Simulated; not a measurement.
# The series with 17 electrons, Cu¹²⁺ to Cf⁸¹⁺, part 2 of 2

What does a rising nuclear charge do to the levels of a fixed set of electrons? The series is run ion by ion, each ion in its NIST ground configuration.

The radial solver; Dirac Kohn-Sham, PBE, spin-unpolarised, spherical densities, point nucleus; open shells fill j = l - 1/2 first. In the logs a row gives level, spin channel, occupation and eigenvalue; Etot, Ekin, Encl (electron-nucleus), Eh (Hartree) and Exc are energies, all in hartree; err is the last residual, it the number of iterations. The steps go on from the part before.

## Step 15: Er⁵¹⁺, [Ne] 3s2 3p5

The run's settings:

```text
Z 68
configuration [Ne] 3s2 3p5 4s0 3d0 4p0
relativity Dirac
functional pbe,pbe
spin unpolarised
j_filling energy
nucleus point
c 137.035999084
```

Output:

```text
1s1/2   1   2.0000       -2236.75926833
2s1/2   1   2.0000        -480.17478413
2p1/2   1   2.0000        -464.69720488
2p3/2   1   4.0000        -430.34939880
3s1/2   1   2.0000        -187.40061216
3p1/2   1   2.0000        -181.58233590
3p3/2   1   3.0000        -172.82654431
4s1/2   1   0.0000         -98.29686682
3d3/2   1   0.0000        -164.63649642
3d5/2   1   0.0000        -162.55868888
4p1/2   1   0.0000         -95.78930761
4p3/2   1   0.0000         -92.43148256
Etot -10548.51216806657
Ekin 11875.848886797528
Encl -23522.401036609663
Eh 1253.383170125363
Exc -155.34318837979924
err 3.5797412313305368e-09
it 13
```

Highest occupied level: 3p3/2 at -4702.8 eV.

## Step 16: Lu⁵⁴⁺, [Ne] 3s2 3p5

Changes since step 15:

```diff
@@ -1,2 +1,2 @@
-Z 68
+Z 71
 configuration [Ne] 3s2 3p5 4s0 3d0 4p0
```

Output:

```text
1s1/2   1   2.0000       -2465.35936120
2s1/2   1   2.0000        -534.49294900
2p1/2   1   2.0000        -517.95160406
2p3/2   1   4.0000        -476.10177102
3s1/2   1   2.0000        -209.38687523
3p1/2   1   2.0000        -203.16044271
3p3/2   1   3.0000        -192.40686585
4s1/2   1   0.0000        -110.00034175
3d3/2   1   0.0000        -183.74805340
3d5/2   1   0.0000        -181.20776700
4p1/2   1   0.0000        -107.31267972
4p3/2   1   0.0000        -103.17220461
Etot -11616.970830749464
Ekin 13246.816029086833
Encl -26022.8380004502
Eh 1323.1973607121556
Exc -164.14622009825288
err 3.272648237504059e-09
it 13
```

Highest occupied level: 3p3/2 at -5235.7 eV.

## Step 17: W⁵⁷⁺, [Ne] 3s2 3p5

Changes since step 16:

```diff
@@ -1,2 +1,2 @@
-Z 71
+Z 74
 configuration [Ne] 3s2 3p5 4s0 3d0 4p0
```

Output:

```text
1s1/2   1   2.0000       -2707.97609417
2s1/2   1   2.0000        -592.54597982
2p1/2   1   2.0000        -574.88441809
2p3/2   1   4.0000        -524.23677769
3s1/2   1   2.0000        -232.84142789
3p1/2   1   2.0000        -226.18850961
3p3/2   1   3.0000        -213.07964655
4s1/2   1   0.0000        -122.46454818
3d3/2   1   0.0000        -203.94631884
3d5/2   1   0.0000        -200.86938105
4p1/2   1   0.0000        -119.58972953
4p3/2   1   0.0000        -114.52476005
Etot -12748.457155218257
Ekin 14738.62924152087
Encl -28708.479645035863
Eh 1394.6061761279072
Exc -173.21292783117104
err 3.012004872079842e-09
it 13
```

Highest occupied level: 3p3/2 at -5798.2 eV.

## Step 18: Ir⁶⁰⁺, [Ne] 3s2 3p5

Changes since step 17:

```diff
@@ -1,2 +1,2 @@
-Z 74
+Z 77
 configuration [Ne] 3s2 3p5 4s0 3d0 4p0
```

Output:

```text
1s1/2   1   2.0000       -2965.28160261
2s1/2   1   2.0000        -654.54067072
2p1/2   1   2.0000        -635.69550385
2p3/2   1   4.0000        -574.76890661
3s1/2   1   2.0000        -257.82870741
3p1/2   1   2.0000        -250.72885222
3p3/2   1   3.0000        -234.85492536
4s1/2   1   0.0000        -135.71637417
3d3/2   1   0.0000        -225.24101510
3d5/2   1   0.0000        -221.54536469
4p1/2   1   0.0000        -132.64655897
4p3/2   1   0.0000        -126.49454538
Etot -13945.623050000402
Ekin 16364.148143834354
Encl -31594.96779482063
Eh 1467.7703622282565
Exc -182.57376124238442
err 2.7906559510162405e-09
it 13
```

3p3/2 is the highest filled level (-6390.7 eV).

## Step 19: Hg⁶³⁺, [Ne] 3s2 3p5

Changes since step 18:

```diff
@@ -1,2 +1,2 @@
-Z 77
+Z 80
 configuration [Ne] 3s2 3p5 4s0 3d0 4p0
```

Output:

```text
1s1/2   1   2.0000       -3238.03663467
2s1/2   1   2.0000        -720.71200254
2p1/2   1   2.0000        -700.61178350
2p3/2   1   4.0000        -627.71327415
3s1/2   1   2.0000        -284.42146538
3p1/2   1   2.0000        -276.85178767
3p3/2   1   3.0000        -257.74329694
4s1/2   1   0.0000        -149.78602319
3d3/2   1   0.0000        -247.64243571
3d5/2   1   0.0000        -243.23763530
4p1/2   1   0.0000        -146.51247521
4p3/2   1   0.0000        -139.08727607
Etot -15211.464168260056
Ekin 18138.592052653537
Encl -34700.66342225873
Eh 1542.8710593839976
Exc -192.26385803885876
err 2.6030213569379923e-09
it 13
```

Highest occupied level: 3p3/2 at -7013.6 eV.

## Step 20: Bi⁶⁶⁺, [Ne] 3s2 3p5

Changes since step 19:

```diff
@@ -1,2 +1,2 @@
-Z 80
+Z 83
 configuration [Ne] 3s2 3p5 4s0 3d0 4p0
```

Output:

```text
1s1/2   1   2.0000       -3527.10631028
2s1/2   1   2.0000        -791.32825455
2p1/2   1   2.0000        -769.89209941
2p3/2   1   4.0000        -683.08556453
3s1/2   1   2.0000        -312.70218711
3p1/2   1   2.0000        -304.63698622
3p3/2   1   3.0000        -281.75590639
4s1/2   1   0.0000        -164.70755063
3d3/2   1   0.0000        -271.16144308
3d5/2   1   0.0000        -265.94817579
4p1/2   1   0.0000        -161.22050382
4p3/2   1   0.0000        -152.30898772
Etot -16549.380590357978
Ekin 20080.11527836797
Encl -38047.285765318586
Eh 1620.1140229459168
Exc -202.3241263532818
err 2.4443886585349208e-09
it 13
```

Highest occupied level: 3p3/2 at -7667.0 eV.

## Step 21: Rn⁶⁹⁺, [Ne] 3s2 3p5

Changes since step 20:

```diff
@@ -1,2 +1,2 @@
-Z 83
+Z 86
 configuration [Ne] 3s2 3p5 4s0 3d0 4p0
```

Output:

```text
1s1/2   1   2.0000       -3833.47983180
2s1/2   1   2.0000        -866.69741491
2p1/2   1   2.0000        -843.83329162
2p3/2   1   4.0000        -740.90194911
3s1/2   1   2.0000        -342.76486077
3p1/2   1   2.0000        -334.17515337
3p3/2   1   3.0000        -306.90443899
4s1/2   1   0.0000        -180.51952941
3d3/2   1   0.0000        -295.80946290
3d5/2   1   0.0000        -289.67901310
4p1/2   1   0.0000        -176.80802480
4p3/2   1   0.0000        -166.16603576
Etot -17963.252767101567
Ekin 22210.566049591685
Encl -41660.75113980195
Eh 1699.7349738044513
Exc -212.8026506957542
err 2.310827531251648e-09
it 13
```

3p3/2 is the highest filled level (-8351.3 eV).

## Step 22: Ac⁷²⁺, [Ne] 3s2 3p5

Changes since step 21:

```diff
@@ -1,2 +1,2 @@
-Z 86
+Z 89
 configuration [Ne] 3s2 3p5 4s0 3d0 4p0
```

Output:

```text
1s1/2   1   2.0000       -4158.29542661
2s1/2   1   2.0000        -947.17531392
2p1/2   1   2.0000        -922.77789308
2p3/2   1   4.0000        -801.17897835
3s1/2   1   2.0000        -374.71720746
3p1/2   1   2.0000        -365.57014719
3p3/2   1   3.0000        -333.20110300
4s1/2   1   0.0000        -197.26588524
3d3/2   1   0.0000        -321.59847335
3d5/2   1   0.0000        -314.43219206
4p1/2   1   0.0000        -193.31756950
4p3/2   1   0.0000        -180.66509291
Etot -19457.537689122888
Ekin 24556.502515193653
Encl -45572.29013897541
Eh 1782.0064793898841
Exc -223.75654473101366
err 2.1993563244873224e-09
it 13
```

3p3/2 is the highest filled level (-9066.9 eV).

## Step 23: U⁷⁵⁺, [Ne] 3s2 3p5

Changes since step 22:

```diff
@@ -1,2 +1,2 @@
-Z 89
+Z 92
 configuration [Ne] 3s2 3p5 4s0 3d0 4p0
```

Output:

```text
1s1/2   1   2.0000       -4502.87232583
2s1/2   1   2.0000       -1033.17607892
2p1/2   1   2.0000       -1007.12400026
2p3/2   1   4.0000        -863.93343646
3s1/2   1   2.0000        -408.68352890
3p1/2   1   2.0000        -398.94167725
3p3/2   1   3.0000        -360.65860231
4s1/2   1   0.0000        -214.99695782
3d3/2   1   0.0000        -348.54098663
3d5/2   1   0.0000        -340.20974260
4p1/2   1   0.0000        -210.79783159
4p3/2   1   0.0000        -195.81314319
Etot -21037.392289539905
Ekin 27150.575418106368
Encl -49819.96021543142
Eh 1867.2469396920442
Exc -235.25443190689413
err 2.1075714460440878e-09
it 13
```

3p3/2 is the highest filled level (-9814.0 eV).

## Step 24: Am⁷⁸⁺, [Ne] 3s2 3p5

Changes since step 23:

```diff
@@ -1,2 +1,2 @@
-Z 92
+Z 95
 configuration [Ne] 3s2 3p5 4s0 3d0 4p0
```

Output:

```text
1s1/2   1   2.0000       -4868.75237238
2s1/2   1   2.0000       -1125.18577353
2p1/2   1   2.0000       -1097.33811920
2p3/2   1   4.0000        -929.18214406
3s1/2   1   2.0000        -444.80839690
3p1/2   1   2.0000        -434.42879506
3p3/2   1   3.0000        -389.29009483
4s1/2   1   0.0000        -233.77086876
3d3/2   1   0.0000        -376.65001935
3d5/2   1   0.0000        -367.01363797
4p1/2   1   0.0000        -229.30496805
4p3/2   1   0.0000        -211.61747077
Etot -22708.834164942837
Ekin 30033.44475220467
Encl -54450.7316125396
Eh 1955.832521110015
Exc -247.37982571791918
err 2.03370951274755e-09
it 13
```

Highest occupied level: 3p3/2 at -10593.1 eV.

## Step 25: Cf⁸¹⁺, [Ne] 3s2 3p5

Changes since step 24:

```diff
@@ -1,2 +1,2 @@
-Z 95
+Z 98
 configuration [Ne] 3s2 3p5 4s0 3d0 4p0
```

Output:

```text
1s1/2   1   2.0000       -5257.75506904
2s1/2   1   2.0000       -1223.78049118
2p1/2   1   2.0000       -1193.97216213
2p3/2   1   4.0000        -996.94168819
3s1/2   1   2.0000        -483.26151313
3p1/2   1   2.0000        -472.19448232
3p3/2   1   3.0000        -419.10913021
4s1/2   1   0.0000        -253.65531387
3d3/2   1   0.0000        -405.93904653
3d5/2   1   0.0000        -394.84574005
4p1/2   1   0.0000        -248.90430075
4p3/2   1   0.0000        -228.08564129
Etot -24478.954454510636
Ekin 33256.49247753768
Encl -59523.4244084122
Eh 2048.213304150523
Exc -260.2358277866392
err 1.976055362481844e-09
it 13
```

3p3/2 is the highest filled level (-11404.5 eV).

## Step 26: What came out

The summary covers parts 1 to 2.

```
  ion  E (hartree)  ε(3d3/2, empty) (eV)  ε(3d5/2, empty) (eV)  ε(4s1/2, empty) (eV)  ε(4p1/2, empty) (eV)  ε(4p3/2, empty) (eV)  <r>(4p3/2) (bohr)
Cu¹²⁺  -1593.13900               -318.94               -318.28               -196.45               -180.95               -179.79              1.330
Ge¹⁵⁺  -1988.21301               -471.20               -470.00               -286.08               -266.98               -264.94              1.125
Br¹⁸⁺  -2429.09970               -651.18               -649.17               -391.76               -369.01               -365.69             0.9764
Sr²¹⁺  -2916.42072               -858.87               -855.71               -513.62               -487.17               -482.02             0.8627
Nb²⁴⁺  -3450.88021               -1094.3               -1089.6               -651.80               -621.59               -613.98             0.7730
Ru²⁷⁺  -4033.26986               -1357.5               -1350.7               -806.52               -772.48               -761.60             0.7002
Ag³⁰⁺  -4664.47552               -1648.7               -1639.1               -977.99               -940.05               -924.93             0.6399
Sn³³⁺  -5345.48532               -1967.8               -1954.8               -1166.5               -1124.6               -1104.1             0.5891
 I³⁶⁺  -6077.39939               -2315.1               -2297.9               -1372.3               -1326.3               -1299.0             0.5457
Ba³⁹⁺   -6861.4413               -2690.7               -2668.2               -1595.8               -1545.6               -1510.0             0.5082
Pr⁴²⁺   -7698.9716               -3094.8               -3065.9               -1837.4               -1782.9               -1736.9             0.4754
Sm⁴⁵⁺   -8591.5040               -3527.6               -3491.0               -2097.4               -2038.5               -1980.1             0.4465
Tb⁴⁸⁺   -9540.7240               -3989.3               -3943.5               -2376.4               -2312.9               -2239.4             0.4208
Er⁵¹⁺  -10548.5122               -4480.0               -4423.4               -2674.8               -2606.6               -2515.2             0.3978
Lu⁵⁴⁺  -11616.9708               -5000.0               -4930.9               -2993.3               -2920.1               -2807.5             0.3771
 W⁵⁷⁺  -12748.4572               -5549.7               -5465.9               -3332.4               -3254.2               -3116.4             0.3583
Ir⁶⁰⁺  -13945.6231               -6129.1               -6028.6               -3693.0               -3609.5               -3442.1             0.3413
Hg⁶³⁺  -15211.4642               -6738.7               -6618.8               -4075.9               -3986.8               -3784.8             0.3257
Bi⁶⁶⁺  -16549.3806               -7378.7               -7236.8               -4481.9               -4387.0               -4144.5             0.3114
Rn⁶⁹⁺  -17963.2528               -8049.4               -7882.6               -4912.2               -4811.2               -4521.6             0.2982
Ac⁷²⁺  -19457.5377               -8751.1               -8556.1               -5367.9               -5260.4               -4916.1             0.2860
 U⁷⁵⁺  -21037.3923               -9484.3               -9257.6               -5850.4               -5736.1               -5328.3             0.2747
Am⁷⁸⁺  -22708.8342              -10249.2               -9986.9               -6361.2               -6239.7               -5758.4             0.2641
Cf⁸¹⁺  -24478.9545              -11046.2              -10744.3               -6902.3               -6773.0               -6206.5             0.2543
```

In words: From Cu¹²⁺ to Cf⁸¹⁺ the 4p3/2 level deepens by a factor 34.5 and shrinks by a factor 5.23. The order of these tabulated levels, which need not hold every outer shell, does not change along the series.

Time and hardware: 24 timed runs behind this took 0.07 to 0.08 s of wall time each (median 0.07 s), on one thread (processor not recorded).
